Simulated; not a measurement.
# ClH4OSi2 radical: single points with varied inputs

Aim: run ClH4OSi2 radical under a spread of inputs, and see what each costs and gives.

Method: the settings change from run to run; program: unnamed code, Gaussian basis.

### Step 1. The molecule

The structure was relaxed beforehand with PBE0-D4 in a triple-zeta def2 set.

SMILES `[SiH3]O[SiH]Cl`, 8 atoms, charge 0, spin multiplicity 2.

Atoms are counted from 1 here; the program's logs count them from 0.

Bond lengths: Si1–O2 1.648 Å, Si1–H5 1.483 Å, Si1–H6 1.482 Å, Si1–H7 1.485 Å, O2–Si3 1.625 Å, Si3–Cl4 2.063 Å, Si3–H8 1.491 Å. Angles: O2–Si1–H5 109.7°, O2–Si1–H6 107.4°, O2–Si1–H7 109.9°, H5–Si1–H6 110.2°, H5–Si1–H7 109.7°, H6–Si1–H7 110.0°, Si1–O2–Si3 144.7°, O2–Si3–Cl4 109.9°, O2–Si3–H8 107.9°, Cl4–Si3–H8 107.6°.

Geometry (Å):

```
Si   -0.83476    0.79169    0.65781
O     0.59883    0.27832    0.02821
Si    1.28902   -0.61324   -1.14152
Cl    0.16252   -2.30507   -1.49339
H    -1.50085   -0.32998    1.36331
H    -0.53363    1.88646    1.60951
H    -1.71405    1.29144   -0.42917
H     2.62492   -1.05672   -0.65045
```

### Step 2. BHLYP/aug-pcseg-2

This run has D4 dispersion.

Contents of in.yaml:

```yaml
crystal:
  periodic: [false, false, false]
  atoms:
    - {symbol: Si, position_ang: [-0.834765, 0.791686, 0.657810]}
    - {symbol: O, position_ang: [0.598831, 0.278318, 0.028208]}
    - {symbol: Si, position_ang: [1.289019, -0.613242, -1.141520]}
    - {symbol: Cl, position_ang: [0.162518, -2.305069, -1.493389]}
    - {symbol: H, position_ang: [-1.500847, -0.329980, 1.363308]}
    - {symbol: H, position_ang: [-0.533625, 1.886461, 1.609508]}
    - {symbol: H, position_ang: [-1.714046, 1.291442, -0.429171]}
    - {symbol: H, position_ang: [2.624915, -1.056716, -0.650454]}
basis:
  gaussian: {orbitals: aug-pcseg-2}
magnetization: {spin_polarized: true, initial_magnetization: 1}
hamiltonian: {xc: {name: BHLYP}, dispersion: d4}
```

Started as:

```sh
$ dft run in.yaml --threads 4 --pin off --events-out ev --progress --plain --max-ram 10444MiB
```

The program printed:

```text
Functional definition: BHLYP
  name "BHLYP"
  cite "Becke, J. Chem. Phys. 98, 1372 (1993) doi:10.1063/1.464304"
  cite "Becke, Phys. Rev. A 38, 3098 (1988) doi:10.1103/PhysRevA.38.3098"
  cite "Lee, Yang & Parr, Phys. Rev. B 37, 785 (1988) doi:10.1103/PhysRevB.37.785"
  parameter a = 0.5
  exchange = (1 - a)*b88_x + a*exact_x
  correlation = lyp_c
1561 factors; their error is unknown
mean field evaluation 1: about -30389.2280 eV, gradient 3.5e1 eV
mean field evaluation 2: about -30385.3203 eV, gradient 4.8e1 eV
mean field evaluation 4: about -30393.4616 eV, gradient 1.3e0 eV
mean field evaluation 8: about -30393.4689 eV, gradient 3.7e-2 eV
mean field evaluation 16: about -30393.8111 eV, gradient 7.7e-5 eV
mean field -30393.81107282 eV, -1116.9519552612 hartree, gradient 7.7e-5 eV, S^2 0.753193; 0 other end points of the search recorded, 0 dependent functions left out
reference -30393.81129679 eV, -1116.9519634917 hartree; 29, 28 occupied and 259, 260 virtual orbitals, 1561 factors
Total energy: -30394.09775924 eV, -1116.9624907928 hartree
```

It took 5.5 s on 4 threads of INTEL XEON PLATINUM 8581C at 2.30GHz, shared host; peak memory 1.2 GiB.

⟨S²⟩ 0.753.

### Step 3. B3LYP/6-31++G**

Options: D4 dispersion.

Edit in.yaml of step 2 so:

```diff
@@ -12,4 +12,5 @@
 basis:
-  gaussian: {orbitals: aug-pcseg-2}
+  gaussian: {orbitals: "6-31++G**"}
 magnetization: {spin_polarized: true, initial_magnetization: 1}
-hamiltonian: {xc: {name: BHLYP}, dispersion: d4}
+hamiltonian: {xc: {name: B3LYP}, dispersion: d4}
+output: {forces: true}
```

Launched as before.

The program printed, cut to the lines that bear on the results:

```text
Functional definition: B3LYP
  name "B3LYP"
  cite "Stephens, Devlin, Chabalowski & Frisch, J. Phys. Chem. 98, 11623 (1994) doi:10.1021/j100096a001"
  cite "Becke, Phys. Rev. A 38, 3098 (1988) doi:10.1103/PhysRevA.38.3098"
  cite "Lee, Yang & Parr, Phys. Rev. B 37, 785 (1988) doi:10.1103/PhysRevB.37.785"
  cite "Vosko, Wilk & Nusair, Can. J. Phys. 58, 1200 (1980) doi:10.1139/p80-159"
[...]
964 factors; integrals over basis functions are off by at most 1.2e-3 eV
[...]
mean field -30392.33551906 eV, -1116.8977296605 hartree, gradient 3.4e-5 eV, S^2 0.751575; 0 other end points of the search recorded, 0 dependent functions left out
[...]
reference -30392.33587054 eV, -1116.8977425771 hartree; 29, 28 occupied and 83, 84 virtual orbitals, 964 factors
Total energy: -30392.67806754 eV, -1116.9103180848 hartree
Atom 0 at    -0.834765     0.791686     0.657810 Å, force    -0.659034     0.313875     0.385225 eV/Å
Atom 1 at     0.598831     0.278318     0.028208 Å, force     0.242410     0.127462     0.217851 eV/Å
Atom 2 at     1.289019    -0.613242    -1.141520 Å, force     0.702522     0.032665    -0.500053 eV/Å
Atom 3 at     0.162518    -2.305069    -1.493389 Å, force    -0.299969    -0.453996    -0.087455 eV/Å
Atom 4 at    -1.500847    -0.329980     1.363308 Å, force     0.006636     0.010665    -0.018879 eV/Å
Atom 5 at    -0.533625     1.886461     1.609508 Å, force    -0.009980    -0.014366    -0.014655 eV/Å
Atom 6 at    -1.714046     1.291442    -0.429171 Å, force     0.009143    -0.013114     0.007002 eV/Å
Atom 7 at     2.624915    -1.056716    -0.650454 Å, force     0.008272    -0.003191     0.010963 eV/Å
Dipole moment:     0.028070     0.249968     0.079468 e Å
```

Wall time 1.5 s (4 threads of INTEL XEON PLATINUM 8581C at 2.30GHz, shared host).

Largest force 0.863 eV/Å, dipole 1.27 D, ⟨S²⟩ 0.752.

### Step 4. PBEsol/aug-pcseg-2

Options: charge +1, multiplicity 1, atoms shaken by 0.08 Å, finite nuclei, the search for lower states set to full.

Contents of in.yaml:

```yaml
crystal:
  periodic: [false, false, false]
  atoms:
    - {symbol: Si, position_ang: [-0.778175, 0.798623, 0.574630]}
    - {symbol: O, position_ang: [0.563052, 0.450056, 0.171942]}
    - {symbol: Si, position_ang: [1.316792, -0.749397, -1.117446]}
    - {symbol: Cl, position_ang: [0.257043, -2.381769, -1.448243]}
    - {symbol: H, position_ang: [-1.479490, -0.254345, 1.237039]}
    - {symbol: H, position_ang: [-0.417181, 1.982285, 1.626119]}
    - {symbol: H, position_ang: [-1.629581, 1.386160, -0.533662]}
    - {symbol: H, position_ang: [2.599865, -1.010269, -0.755279]}
basis:
  gaussian: {orbitals: aug-pcseg-2, nuclear_model: gaussian}
total_charge: 1
hamiltonian: {xc: {name: PBEsol}}
scf: {lower_state_search: full}
```

Launched as before.

The program printed:

```text
Functional definition: PBEsol
  name "PBEsol"
  cite "Perdew et al., Phys. Rev. Lett. 100, 136406 (2008) doi:10.1103/PhysRevLett.100.136406"
  cite "Perdew, Burke & Ernzerhof, Phys. Rev. Lett. 77, 3865 (1996) doi:10.1103/PhysRevLett.77.3865"
  parent pbesol
  exchange = pbesol_x
  correlation = pbesol_c
1428 factors; their error is unknown
mean field evaluation 1: about -30295.1949 eV, gradient 9.8e1 eV
mean field evaluation 2: about -30078.4662 eV, gradient 2.2e2 eV
mean field evaluation 4: about -30297.5883 eV, gradient 5.3e1 eV
mean field evaluation 8: about -30313.5448 eV, gradient 4.5e0 eV
mean field evaluation 16: about -30313.6327 eV, gradient 3.2e-2 eV
mean field evaluation 32: about -30312.7817 eV, gradient 5.6e0 eV
mean field -30313.63267209 eV, -1114.0054533810 hartree, gradient 3.6e-5 eV, S^2 0.000000; 4 other end points of the search recorded, 0 dependent functions left out
reference -30313.63274142 eV, -1114.0054559290 hartree; 28, 28 occupied and 260, 260 virtual orbitals, 1428 factors
Total energy: -30313.63274142 eV, -1114.0054559290 hartree
```

Run time: 3.7 s. Hardware: 4 threads of INTEL XEON PLATINUM 8581C at 2.30GHz, shared host; peak memory 0.57 GiB.

### Step 5. HSE06/aug-cc-pVTZ

Options: charge +1, multiplicity 1, high accuracy.

Contents of in.yaml:

```yaml
crystal:
  periodic: [false, false, false]
  atoms:
    - {symbol: Si, position_ang: [-0.834765, 0.791686, 0.657810]}
    - {symbol: O, position_ang: [0.598831, 0.278318, 0.028208]}
    - {symbol: Si, position_ang: [1.289019, -0.613242, -1.141520]}
    - {symbol: Cl, position_ang: [0.162518, -2.305069, -1.493389]}
    - {symbol: H, position_ang: [-1.500847, -0.329980, 1.363308]}
    - {symbol: H, position_ang: [-0.533625, 1.886461, 1.609508]}
    - {symbol: H, position_ang: [-1.714046, 1.291442, -0.429171]}
    - {symbol: H, position_ang: [2.624915, -1.056716, -0.650454]}
basis:
  gaussian: {orbitals: aug-cc-pVTZ}
total_charge: 1
hamiltonian: {xc: {name: HSE06}}
accuracy: high
```

Same command.

The program printed, cut to the lines that bear on the results:

```text
Functional definition: HSE06
  name "HSE06"
  cite "Heyd, Scuseria & Ernzerhof, J. Chem. Phys. 118, 8207 (2003) doi:10.1063/1.1564060"
  cite "Krukau, Vydrov, Izmaylov & Scuseria, J. Chem. Phys. 125, 224106 (2006) doi:10.1063/1.2404663"
  cite "Heyd & Scuseria, J. Chem. Phys. 120, 7274 (2004) doi:10.1063/1.1668634"
  cite "Ernzerhof & Perdew, J. Chem. Phys. 109, 3313 (1998) doi:10.1063/1.476928"
  cite "Perdew, Burke & Ernzerhof, Phys. Rev. Lett. 77, 3865 (1996) doi:10.1103/PhysRevLett.77.3865"
  parent pbe
[...]
  # The whole range is PBE's own exchange, as in plane waves. The composition of these papers is wPBEh.
[...]
4456 factors; integrals over basis functions are off by at most 3.7e-9 eV
175 factors; integrals over basis functions are off by at most 1.6e-9 eV
[...]
mean field -30372.09626578 eV, -1116.1539508213 hartree, gradient 1.8e-8 eV, S^2 0.000000; 0 other end points of the search recorded, 0 dependent functions left out
reference -30372.09627398 eV, -1116.1539511224 hartree; 28, 28 occupied and 260, 260 virtual orbitals, 4456 factors
Total energy: -30372.09627398 eV, -1116.1539511224 hartree
```

It took 13 s on 4 threads of INTEL XEON PLATINUM 8581C at 2.30GHz, shared host; peak memory 2.7 GiB.

### Step 6. BHLYP/aug-pcseg-2

Set apart from the defaults: high accuracy.

Edit in.yaml of step 5 so:

```diff
@@ -12,5 +12,6 @@
 basis:
-  gaussian: {orbitals: aug-cc-pVTZ}
-total_charge: 1
-hamiltonian: {xc: {name: HSE06}}
+  gaussian: {orbitals: aug-pcseg-2}
+magnetization: {spin_polarized: true, initial_magnetization: 1}
+hamiltonian: {xc: {name: BHLYP}}
 accuracy: high
+output: {forces: true}
```

The command is unchanged.

The program printed, cut to the lines that bear on the results:

```text
Functional definition: BHLYP
  name "BHLYP"
  cite "Becke, J. Chem. Phys. 98, 1372 (1993) doi:10.1063/1.464304"
  cite "Becke, Phys. Rev. A 38, 3098 (1988) doi:10.1103/PhysRevA.38.3098"
  cite "Lee, Yang & Parr, Phys. Rev. B 37, 785 (1988) doi:10.1103/PhysRevB.37.785"
[...]
4540 factors; integrals over basis functions are off by at most 3.3e-9 eV
[...]
mean field -30393.81243446 eV, -1116.9520053004 hartree, gradient 3.7e-8 eV, S^2 0.753193; 0 other end points of the search recorded, 0 dependent functions left out
[...]
reference -30393.81247174 eV, -1116.9520066703 hartree; 29, 28 occupied and 259, 260 virtual orbitals, 4540 factors
Total energy: -30393.81247174 eV, -1116.9520066703 hartree
Atom 0 at    -0.834765     0.791686     0.657810 Å, force     0.111690     0.015843     0.024162 eV/Å
Atom 1 at     0.598831     0.278318     0.028208 Å, force    -0.231017    -0.156981    -0.217280 eV/Å
Atom 2 at     1.289019    -0.613242    -1.141520 Å, force     0.134067     0.148102     0.425754 eV/Å
Atom 3 at     0.162518    -2.305069    -1.493389 Å, force    -0.003356    -0.000335    -0.003881 eV/Å
Atom 4 at    -1.500847    -0.329980     1.363308 Å, force     0.125226     0.212171    -0.135316 eV/Å
Atom 5 at    -0.533625     1.886461     1.609508 Å, force    -0.067366    -0.203778    -0.178900 eV/Å
Atom 6 at    -1.714046     1.291442    -0.429171 Å, force     0.168977    -0.096038     0.197540 eV/Å
Atom 7 at     2.624915    -1.056716    -0.650454 Å, force    -0.238221     0.081016    -0.112080 eV/Å
Dipole moment:     0.032529     0.215643     0.068691 e Å
```

Run time: 22 s. Hardware: 4 threads of INTEL XEON PLATINUM 8581C at 2.30GHz, shared host; peak memory 2.9 GiB.

Largest force 0.470 eV/Å, dipole 1.10 D, ⟨S²⟩ 0.753.

[end of part 1 of 2]

Hardware for the timed runs behind this: 4 threads of Intel Xeon Platinum 8581C. The machines were shared with other jobs. The program was a development build.
